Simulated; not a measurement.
# ScAl: one atom moved over a plane, part 2 of 2

Aim: for ScAl, map the energy of atom 2 (Al) over a plane.

DFT PBEsol, scalar-relativistic, plane waves, PAW. Earlier steps stand in the parts before.

## 6. p = -0.600, q = -0.300

Contents of input.yaml:

```yaml
crystal:
  lattice:
    - [3.37034897, 0.0, 0.0]
    - [0.0, 3.37034897, 0.0]
    - [0.0, 0.0, 3.37034897]
  atoms:
    - { symbol: Sc, position: [0.5, 0.5, 0.5] }
    - { symbol: Al, position: [-0.1780231084, 0.0, -0.0890115542] }
basis:
  ecutwfc: 420
kpoints:
  mp_grid: { grid: [14, 14, 14] }
hamiltonian:
  xc: pbesol
scf:
  occupations: { method: gaussian, width: 0.15 }
output:
  forces: true
  stress: true
  eigenvalues: true
  write_density: true
  write_potential: true
  elf: true
  volumetric_format: npy
```

Command:

```console
> dft run input.yaml --threads 1 --pin off --max-ram 2560MiB --backend cpu --events-out ev --progress --plain --runs-dir out
```

The program printed:

```text
[... 31 lines left out ...]
SCF 1 converged in 6 iterations: F = -2635.640405 eV  dr2 = 8.25e-8
SCF converged after 6 iterations
Free energy (F): -2635.640405 eV
Harris-Foulkes:  -2635.640405 eV  (|F-HF|=5.88e-8)
Internal energy: -2635.632699 eV  (E = F + TS)
E sigma→0 (E₀):  -2635.636552 eV
Entropy (-TS):   -0.007706 eV (-3.853 meV/atom)
Fermi energy:    9.330576 eV
--- Per-component energies (eV) ---
  E_band       = -151.143261
  E_kinetic    = 287.369659
  E_local      = -942.302445  (includes V_loc(G=0)·N_el)
  E_nonlocal   = 97.020663
  E_hartree    = 343.488997
  E_xc         = -143.770989
  E_vxc        = -159.026873  (∫ρ·V_xc dr)
  E_paw        = -1387.971251  (= ΣΔE_a)
  E_vpaw       = -121.182289  (= ΣTr[D̂ρ^β])
  E_aug_tail   = 0.000007  (compensation charges beyond the density's cutoff)
  E_ewald      = -889.615504
  E_core_change = 0.148164  (= ΣΔE_core)
  E_smearing   = -0.007706  (= −TS)
  E_closure    = 0.000000  (closes the sum)
  Σ components = -2635.640405   (vs F -2635.640405, Δ=0.00e0)
--- Forces (eV/Å), atoms counted from 1 ---
  atom   1  Sc    -3.18753663     0.00000000    -2.37545274
  atom   2  Al     3.18756047     0.00000000     2.37543790
  max |Σ_I F_I| component: 2.38e-5 eV/Å
--- Stress (GPa, compression-positive) ---
        4.366215       0.000000       9.129278
        0.000000      14.294982       0.000000
        9.129273       0.000000      10.876990
  P = ⅓ Tr σ = 9.8461 GPa (98.461 kbar)
--- Band table (eV; the first three rows and the last of 800) ---
  k-point 0: bands = ["-39.6050", "-18.3582", "-18.3245", "-18.2891", "1.1437", "8.4765", "8.5152", "11.4719", "11.9819", "12.2741", "13.8117"]
  k-point 1: bands = ["-39.6043", "-18.3619", "-18.3236", "-18.2944", "1.2171", "8.4396", "8.5383", "11.3477", "11.8779", "12.2396", "13.3977"]
  k-point 2: bands = ["-39.6021", "-18.3765", "-18.3212", "-18.3047", "1.4349", "8.2460", "8.6396", "11.0385", "11.6388", "12.2080", "12.8053"]
  k-point 799: bands = ["-39.5596", "-18.4940", "-18.4711", "-18.4260", "6.4683", "7.0598", "7.2193", "9.4706", "12.0055", "12.0746", "12.7006"]
```

Run time: 18 s. Hardware: 1 thread of Intel Xeon 6975P-C (Granite Rapids), shared host; peak memory 0.71 GiB.

Density in a lattice plane of the grid's cell (edges 3.37 and 3.37 Å, at 0.000 of the third edge), which holds Al.

Ten even steps from '0' (0.07 e/Å³) to '9' (0.30 e/Å³):
```
123333233446777531000000
133433333456787531000000
234433333456788641000001
344433333456788753211112
554433333456789976433334
654432223345789998776666
654322222345678999998776
543222112234567899988776
433211111223456778877665
332111111123445666666554
322110001122344555555443
221100000112234445554433
221100000112233445544433
221100000112234455554433
321110001112334555555543
322111111122345566665544
332211111223456666554444
333221112234566665433333
233322222334567653211112
233332223345677531000001
```
Columns run along the first of these edges and rows up along the second, over one cell in 24 and 20 even steps from the bottom left corner. Atoms in the plane (fractional): Al at (0.82, 0.91).

ELF in the same plane.

Ten even steps from '0' (0.03) to '9' (0.84):
```
024666667899998410134310
035666667899998420234310
135666667889998520122100
356766667789998641100001
567766556788999864321224
787765555678899988766667
887765445567889999999999
987654434456788999999999
987654333345678899999999
887654322334567889999999
876543222233456778889988
776543222223455677888888
765433222223455677788887
765433222334456677888877
665443333345567778888877
665444344556777888887777
555544445667888877665555
455555556778898765322223
245555566789998642000001
134566667889998520011000
```
Columns run along the first of these edges and rows up along the second, over one cell in 24 and 20 even steps from the bottom left corner. Atoms in the plane (fractional): Al at (0.82, 0.91).

Both are smooth fields of the valence electrons: close to the nuclei they are not physical.

The highest ELF values outside the cores: 0.86 beside Al, off the lines to its neighbours, 1.1 Å from Al.

## 7. Point p = -0.300, q = 0.000

Edit input.yaml of step 6 so:

```diff
@@ -7,3 +7,3 @@
     - { symbol: Sc, position: [0.5, 0.5, 0.5] }
-    - { symbol: Al, position: [-0.1780231084, 0.0, -0.0890115542] }
+    - { symbol: Al, position: [-0.0890115542, 0.0, 0.0] }
 basis:
```

Command:

```console
> dft run input.yaml --threads 1 --pin off --max-ram 2560MiB --backend cpu --events-out ev --progress --plain --runs-dir out
```

The program printed:

```text
[... 31 lines left out ...]
SCF 1 converged in 6 iterations: F = -2636.632555 eV  dr2 = 4.31e-8
SCF converged after 6 iterations
Free energy (F): -2636.632555 eV
Harris-Foulkes:  -2636.632555 eV  (|F-HF|=3.35e-8)
Internal energy: -2636.623565 eV  (E = F + TS)
E sigma→0 (E₀):  -2636.628060 eV
Entropy (-TS):   -0.008990 eV (-4.495 meV/atom)
Fermi energy:    9.503562 eV
--- Per-component energies (eV) ---
  E_band       = -151.197676
  E_kinetic    = 285.109117
  E_local      = -922.831054  (includes V_loc(G=0)·N_el)
  E_nonlocal   = 95.206222
  E_hartree    = 334.964469
  E_xc         = -143.241841
  E_vxc        = -158.367304  (∫ρ·V_xc dr)
  E_paw        = -1387.254328  (= ΣΔE_a)
  E_vpaw       = -120.241175  (= ΣTr[D̂ρ^β])
  E_aug_tail   = 0.000007  (compensation charges beyond the density's cutoff)
  E_ewald      = -898.724322
  E_core_change = 0.148164  (= ΣΔE_core)
  E_smearing   = -0.008990  (= −TS)
  E_closure    = 0.000000  (closes the sum)
  Σ components = -2636.632555   (vs F -2636.632555, Δ=0.00e0)
--- Forces (eV/Å), atoms counted from 1 ---
  atom   1  Sc    -1.44395271    -0.00000000     0.00000000
  atom   2  Al     1.44393327     0.00000000     0.00000000
  max |Σ_I F_I| component: 1.94e-5 eV/Å
--- Stress (GPa, compression-positive) ---
       -0.487549       0.000000       0.000000
        0.000000       1.096586       0.000000
        0.000000       0.000000       1.096586
  P = ⅓ Tr σ = 0.5685 GPa (5.685 kbar)
--- Band table (eV; the first three rows and the last of 288) ---
  k-point 0: bands = ["-39.6678", "-18.3575", "-18.3494", "-18.3494", "1.0946", "8.7698", "8.7986", "12.1229", "12.1229", "12.1800", "13.4272"]
  k-point 1: bands = ["-39.6671", "-18.3591", "-18.3564", "-18.3486", "1.1678", "8.7246", "8.8150", "11.8633", "11.9569", "12.2331", "13.0384"]
  k-point 2: bands = ["-39.6649", "-18.3850", "-18.3543", "-18.3462", "1.3851", "8.4754", "8.9227", "11.4422", "11.6090", "12.2701", "12.5959"]
  k-point 287: bands = ["-39.6238", "-18.4885", "-18.4839", "-18.4839", "6.8278", "7.0354", "7.0354", "9.1807", "12.3132", "12.3132", "12.5192"]
```

Wall time 6.8 s (1 thread of Intel Xeon 6975P-C (Granite Rapids), shared host); peak memory 0.45 GiB.

Density in a lattice plane of the grid's cell (edges 3.37 and 3.37 Å, at 0.000 of the third edge), which holds Al.

Values in e/Å³, 12 rows by 12 columns:
```
0.08 0.13 0.18 0.17 0.16 0.16 0.19 0.22 0.23 0.16 0.09 0.08
0.14 0.17 0.18 0.16 0.15 0.15 0.17 0.21 0.23 0.21 0.16 0.13
0.20 0.19 0.17 0.14 0.13 0.14 0.15 0.18 0.22 0.23 0.22 0.21
0.20 0.17 0.15 0.13 0.12 0.12 0.14 0.16 0.19 0.21 0.22 0.21
0.17 0.15 0.13 0.12 0.11 0.11 0.13 0.15 0.17 0.19 0.19 0.19
0.16 0.14 0.13 0.11 0.11 0.11 0.13 0.15 0.16 0.18 0.18 0.18
0.17 0.15 0.13 0.12 0.11 0.11 0.13 0.15 0.17 0.19 0.19 0.19
0.20 0.17 0.15 0.13 0.12 0.12 0.14 0.16 0.19 0.21 0.22 0.21
0.20 0.19 0.17 0.14 0.13 0.14 0.15 0.18 0.22 0.23 0.22 0.21
0.14 0.17 0.18 0.16 0.15 0.15 0.17 0.21 0.23 0.21 0.16 0.13
0.08 0.13 0.18 0.17 0.16 0.16 0.19 0.22 0.23 0.16 0.09 0.08
0.07 0.12 0.18 0.18 0.16 0.16 0.19 0.23 0.22 0.13 0.07 0.07
```
Columns run along the first of these edges and rows up along the second, over one cell in 12 and 12 even steps from the bottom left corner. Atoms in the plane (fractional): Al at (0.91, 0.00).

ELF in the same plane.

Values, 12 rows by 12 columns:
```
0.05 0.19 0.55 0.65 0.65 0.69 0.75 0.79 0.67 0.24 0.07 0.16
0.20 0.42 0.59 0.61 0.59 0.62 0.69 0.75 0.71 0.50 0.23 0.15
0.63 0.64 0.61 0.54 0.49 0.51 0.58 0.66 0.71 0.70 0.65 0.62
0.75 0.68 0.58 0.47 0.39 0.38 0.45 0.55 0.65 0.72 0.76 0.77
0.74 0.67 0.55 0.41 0.31 0.29 0.35 0.46 0.58 0.68 0.74 0.76
0.73 0.66 0.54 0.38 0.28 0.26 0.33 0.43 0.55 0.66 0.72 0.75
0.74 0.67 0.55 0.41 0.31 0.29 0.35 0.46 0.58 0.68 0.74 0.76
0.75 0.68 0.58 0.47 0.39 0.38 0.45 0.55 0.65 0.72 0.76 0.77
0.63 0.64 0.61 0.54 0.49 0.51 0.58 0.66 0.71 0.70 0.65 0.62
0.20 0.42 0.59 0.61 0.59 0.62 0.69 0.75 0.71 0.50 0.23 0.15
0.05 0.19 0.55 0.65 0.65 0.69 0.75 0.79 0.67 0.24 0.07 0.16
0.17 0.12 0.51 0.68 0.68 0.71 0.78 0.82 0.63 0.14 0.17 0.39
```
Columns run along the first of these edges and rows up along the second, over one cell in 12 and 12 even steps from the bottom left corner. Atoms in the plane (fractional): Al at (0.91, 0.00).

Both are smooth fields of the valence electrons: close to the nuclei they are not physical.

Maxima of ELF outside the ion cores: 0.82 beside Al, off the lines to its neighbours, 1.1 Å from Al.

## 8. At p = -0.300, q = -0.300

Edit input.yaml of step 7 so:

```diff
@@ -7,3 +7,3 @@
     - { symbol: Sc, position: [0.5, 0.5, 0.5] }
-    - { symbol: Al, position: [-0.0890115542, 0.0, 0.0] }
+    - { symbol: Al, position: [-0.0890115542, 0.0, -0.0890115542] }
 basis:
@@ -20,5 +20 @@
   eigenvalues: true
-  write_density: true
-  write_potential: true
-  elf: true
-  volumetric_format: npy
```

Command:

```console
> dft run input.yaml --threads 1 --pin off --max-ram 2560MiB --backend cpu --events-out ev --progress --plain --runs-dir out
```

The program printed:

```text
Warning: RAYON_NUM_THREADS=1 ignored (pool sized by the plan → 1); use --threads N
[... 7 set-up lines as earlier in the session ...]
Crystal: 2 atoms, lattice volume = 38.285 Å³
Basis set: ecut = 420 eV, 739 PW (Γ), exchange–correlation on 48×48×48 points (8 copies of the dense FFT grid, shifted against one another)
Bands: 11, of which v1, the nominal top of the filled ones, is band 7 counted from 1 (6 counted from 0)
[... 2 set-up lines as earlier in the session ...]
k-points: 456 of 2744 (time reversal used)
[... 10 set-up lines as earlier in the session ...]
SCF iter   1: F=—  HF=-2636.381100 eV  |F-HF|=—  |Δ(HF+E_count)|=         —  Δρ=2.88e-3  dr2=3.96e-3  ethr=1.77e-3  ⟨swp⟩=5.0  Hψ=26641  notcnv=0
preconditioner: auto → none  [metal: Δε(μ)=0.030 eV  Ē_g=4.945 eV  σ=0.150 eV  W_gap=0.11  n_scr=6 (ndim 8)  ℏωp=14.7 eV  f_vac=0.000  D(μ)=0.78/eV (n_scr^D=6)  sad-step TF]
SCF iter   2: F=—  HF=-2636.380078 eV  |F-HF|=—  |Δ(HF+E_count)|=   1.02e-3  Δρ=1.73e-3  dr2=1.66e-3  ethr=2.83e-5  ⟨swp⟩=1.0  Hψ=8685  notcnv=0
SCF iter   3: F=—  HF=-2636.379581 eV  |F-HF|=—  |Δ(HF+E_count)|=   4.97e-4  Δρ=6.13e-4  dr2=2.14e-4  ethr=1.18e-5  ⟨swp⟩=2.0  Hψ=6398  notcnv=0
SCF iter   4: F=—  HF=-2636.379516 eV  |F-HF|=—  |Δ(HF+E_count)|=   6.42e-5  Δρ=1.33e-4  dr2=8.98e-6  ethr=1.53e-6  ⟨swp⟩=2.9  Hψ=8368  notcnv=0
SCF iter   5: F=—  HF=-2636.379498 eV  |F-HF|=—  |Δ(HF+E_count)|=   1.83e-5  Δρ=5.72e-5  dr2=1.35e-6  ethr=6.42e-8  ⟨swp⟩=2.0  Hψ=7689  notcnv=0
SCF iter   6: F=-2636.379498 eV  HF=-2636.379498 eV  |F-HF|=3.61e-8  |Δ(HF+E_count)|=   5.24e-7  Δρ=1.08e-5  dr2=4.88e-8  ethr=7.14e-10  ⟨swp⟩=2.2  Hψ=17943  notcnv=0
the search or the solves at the SCF's close seem to have found levels that the self-consistency loop had missed (the run counts 1). By its estimate they hold under 1e-12 electrons; where the run keeps them, the occupations were computed again with them
SCF 1 converged in 6 iterations: F = -2636.379498 eV  dr2 = 4.88e-8
SCF converged after 6 iterations
Free energy (F): -2636.379498 eV
Harris-Foulkes:  -2636.379498 eV  (|F-HF|=3.61e-8)
Internal energy: -2636.370668 eV  (E = F + TS)
E sigma→0 (E₀):  -2636.375083 eV
Entropy (-TS):   -0.008830 eV (-4.415 meV/atom)
Fermi energy:    9.452461 eV
--- Per-component energies (eV) ---
  E_band       = -151.139310
  E_kinetic    = 285.730610
  E_local      = -928.130536  (includes V_loc(G=0)·N_el)
  E_nonlocal   = 95.690250
  E_hartree    = 337.308204
  E_xc         = -143.390158
  E_vxc        = -158.552668  (∫ρ·V_xc dr)
  E_paw        = -1387.447734  (= ΣΔE_a)
  E_vpaw       = -120.494035  (= ΣTr[D̂ρ^β])
  E_aug_tail   = 0.000007  (compensation charges beyond the density's cutoff)
  E_ewald      = -896.279475
  E_core_change = 0.148164  (= ΣΔE_core)
  E_smearing   = -0.008830  (= −TS)
  E_closure    = 0.000000  (closes the sum)
  Σ components = -2636.379498   (vs F -2636.379498, Δ=0.00e0)
--- Forces (eV/Å), atoms counted from 1 ---
  atom   1  Sc    -1.68006864     0.00000000    -1.68006864
  atom   2  Al     1.68006606     0.00000000     1.68006606
  max |Σ_I F_I| component: 2.58e-6 eV/Å
--- Stress (GPa, compression-positive) ---
        2.390801       0.000000       4.898596
        0.000000       4.424461       0.000000
        4.898596       0.000000       2.390801
  P = ⅓ Tr σ = 3.0687 GPa (30.687 kbar)
--- Band table (eV; the first three rows and the last of 456) ---
  k-point 0: bands = ["-39.6448", "-18.3574", "-18.3357", "-18.3225", "1.1090", "8.6932", "8.7039", "11.8253", "12.0806", "12.3139", "13.5352"]
  k-point 1: bands = ["-39.6440", "-18.3624", "-18.3349", "-18.3260", "1.1815", "8.6327", "8.7370", "11.6959", "11.9235", "12.2644", "13.2456"]
  k-point 2: bands = ["-39.6419", "-18.3821", "-18.3325", "-18.3300", "1.3967", "8.3949", "8.8413", "11.3688", "11.5881", "12.2395", "12.7841"]
  k-point 455: bands = ["-39.6004", "-18.4912", "-18.4735", "-18.4560", "6.7765", "6.9764", "7.0783", "9.2697", "12.2488", "12.4077", "12.4179"]
```

Wall time 10 s (1 thread of Intel Xeon 6975P-C (Granite Rapids), shared host); peak memory 0.55 GiB.

## 9. Results of the scan

Energy above the undisturbed cell in eV/cell; points alike by symmetry are filled in, and a dash was not computed:

```csv
p \ q,-0.600,-0.300,0.000,0.300,0.600
-0.600,2.257,1.210,0.852,1.210,2.257
-0.300,1.210,0.471,0.218,0.471,1.210
0.000,0.852,0.218,0.000,0.218,0.852
0.300,1.210,0.471,0.218,0.471,1.210
0.600,2.257,1.210,0.852,1.210,2.257
```

Pressure in GPa:

```csv
p \ q,-0.600,-0.300,0.000,0.300,0.600
-0.600,17.6,9.8,6.9,9.8,17.6
-0.300,9.8,3.1,0.6,3.1,9.8
0.000,6.9,0.6,-1.8,0.6,6.9
0.300,9.8,3.1,0.6,3.1,9.8
0.600,17.6,9.8,6.9,9.8,17.6
```

## 10. Outcome

The summary covers parts 1 to 2.

```
                         quantity                                       value
                    highest point  2.257 eV/cell at (p, q) = (-0.600, -0.600)
lowest point away from the origin            0.218 eV/cell at (-0.300, 0.000)
```

**Reading.** The undisturbed cell is the lowest computed point. 
